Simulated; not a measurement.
# IrRu: the effect of functional

Crystal: IrRu.

```
CELL_PARAMETERS angstrom
1.32992 0.76783 4.36597
-1.32992 0.76783 4.36597
0.00000 -1.53566 4.36597
ATOMIC_POSITIONS crystal
Ir 0.00000 0.00000 0.00000
Ru 0.50000 0.50000 0.50000
```

The cell comes from a database or a generator and needn't be the stable form of this composition.

The cell isn't the ideal one: volume scaled by 0.96.

Alike in all runs:

* Program: an electronic-structure code
* Task: single point
* Potentials or basis: all-electron LAPW, scalar-relativistic
* Cutoff: 297 eV (chosen from the basis error)
* Basis error allowed: 0.001 eV/atom
* k mesh: 11 × 11 × 11
* Occupations: fermi-dirac, width 0.05 eV
* Spin: no spin polarisation

Q: One run gave: pressure 9.0 GPa. Which functional did it use?
A. LDA
B. r2SCAN
C. PBEsol

A: C.

```csv
functional,pressure (GPa)
LDA,2.8
PBEsol,9.0
r2SCAN,13.9
```

Wall times with 2 atoms in the input: LDA single point, 98 s; r2SCAN single point, 1.7 min; PBEsol single point, 1.8 min. They ran on one thread of Intel Xeon at 2.7 GHz. Each time covers all that its run computed. The hosts were shared with other jobs. The program was a development build.
